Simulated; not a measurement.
# C (Fmmm): check of PAW against all-electron LAPW from a Python script

How well does PAW follow the all-electron answer for C (Fmmm)? Wanted for C (Fmmm): a check of PAW against all-electron LAPW.

Program: an electronic-structure code through its Python package. The levels of theory stand in the script. These are calculated values, not measurements.

## Step 1: The system

The structure is orthorhombic, space group Fmmm (No. 69). Conventional cell: a = 2.456 Å, b = 4.254 Å, c = 6.696 Å, α = 90.00°, β = 90.00°, γ = 90.00°. C (site symmetry m2m) has 3 C at 1.42 Å as nearest neighbours.

No structure file is read: the coordinates are typed or built in the script.

## Step 2: Script

Input file paw_lapw_c.py:

```python
"""PAW against all-electron LAPW for C."""

import dft as az
import numpy as np


def count_gap(report):
    # lowest empty less highest filled band, counting bands; zero where they overlap
    return max(report.get("gap_by_band_count_ev") or 0.0, 0.0)

crystal = (
    az.Lattice.from_parameters(2.456, 4.254, 6.696, alpha=90, beta=90, gamma=90)
    .space_group(69, hermann_mauguin="Fmmm")
    .atom("C", (0.5, 2 / 3, 0.0))
    .primitive()
)

calc = crystal.calculation()
calc = calc.functional(az.Functional.PBESOL).kpoints(16, 16, 16)
calc = calc.occupations(az.OccupationsMethod.FERMI_DIRAC, width=0.05)
calc = calc.stress()
calc = calc.forces().band_table()
variants = {
    "PAW": calc.pseudopotentials("paw"),
    "LAPW": calc.pseudopotentials("all_electron", lapw=True),
}
# totals differ by the cores that each treatment holds, so compare what does not depend on them
rows = []
for label, variant in variants.items():
    r = variant.run(threads=1, pin="off").report
    levels = np.array(r["eigenvalues_ev"][0]) - r["fermi_energy_ev"]
    print(label, "levels at the first k-point near E_F:", np.round(levels[np.abs(levels) < 5], 3))
    rows.append((label, r["n_electrons"], np.trace(r["stress_gpa"]) / 3, count_gap(r)))
print("     treatment  electrons in bands           P GPa  gap by band count eV")
for row in rows:
    print(f"{str(row[0]):>14s}  {row[1]:18.1f}  {row[2]:14.3f}  {row[3]:20.3f}")
```

## Step 3: The calls as engine input

The package turns the script's settings into the engine's input (first run):

```yaml
crystal:
  lattice:
    a: 2.456
    b: 4.254
    c: 6.696
    alpha: 90.0
    beta: 90.0
    gamma: 90.0
  space_group: 69
  setting:
    hermann_mauguin: Fmmm
  atoms:
    - { symbol: C, position: [0.5, 0.6666666666666666, 0.0] }
  reduce_to_primitive: true
kpoints:
  mp_grid:
    grid: [16, 16, 16]
hamiltonian:
  xc: pbesol
  pseudopotentials:
    kind: paw
scf:
  occupations:
    method: fermi_dirac
    width: 0.05
output:
  forces: true
  stress: true
  eigenvalues: true
```

## Step 4: Launch

Command:

```sh
python paw_lapw_c.py
```

The program printed:

```text
DeckWarning: basis.ecutwfc = 420 eV, auto-derived from the records' recommended cutoffs: set by C (normal level)
PAW levels at the first k-point near E_F: [-2.902 -2.876  4.099]
LAPW levels at the first k-point near E_F: [-2.909 -2.883  4.097]
     treatment  electrons in bands           P GPa  gap by band count eV
           PAW                 8.0           1.444                 0.191
          LAPW                12.0           1.400                 0.191
```

(Warnings from the package without file and line.)

Wall time 85 s (1 thread of Arm Neoverse V1, shared host); peak memory 1.3 GiB.

## Step 5: Inputs of later runs

The engine's inputs for the other runs:

Run 2, against run 1:

```diff
@@ -21 +21,2 @@
-    kind: paw
+    kind: all_electron
+    lapw: {}
```

## Step 6: What each run gave

From the records of these 2 runs:

| run | potentials | energy (eV/atom) | pressure (GPa) | SCF cycles | CPU time (s) |
| --- | --- | --- | --- | --- | --- |
| 1 | paw | -246.6867 | 1.44 | 6 | 6.6 |
| 2 | all_electron | -1032.6176 | 1.40 | 6 | 78 |

Energies are free energies F = E - TS of the smeared occupations. Totals under unlike functionals or potentials can't be compared directly.

## Step 7: Summary of results

| quantity | value |
| --- | --- |
| runs compared | 2 |
| difference in pressure | 0.04 GPa |

**Reading.** PAW gives 1.444 GPa and LAPW 1.400 GPa, 0.044 GPa apart. They took 6.6 and 78.0 s of processor time. Caveats:
- This isn't the structure that C takes at ambient conditions.
- Pressure is positive in compression; the treatments may keep other shells as core, so totals and counts of electrons can differ.
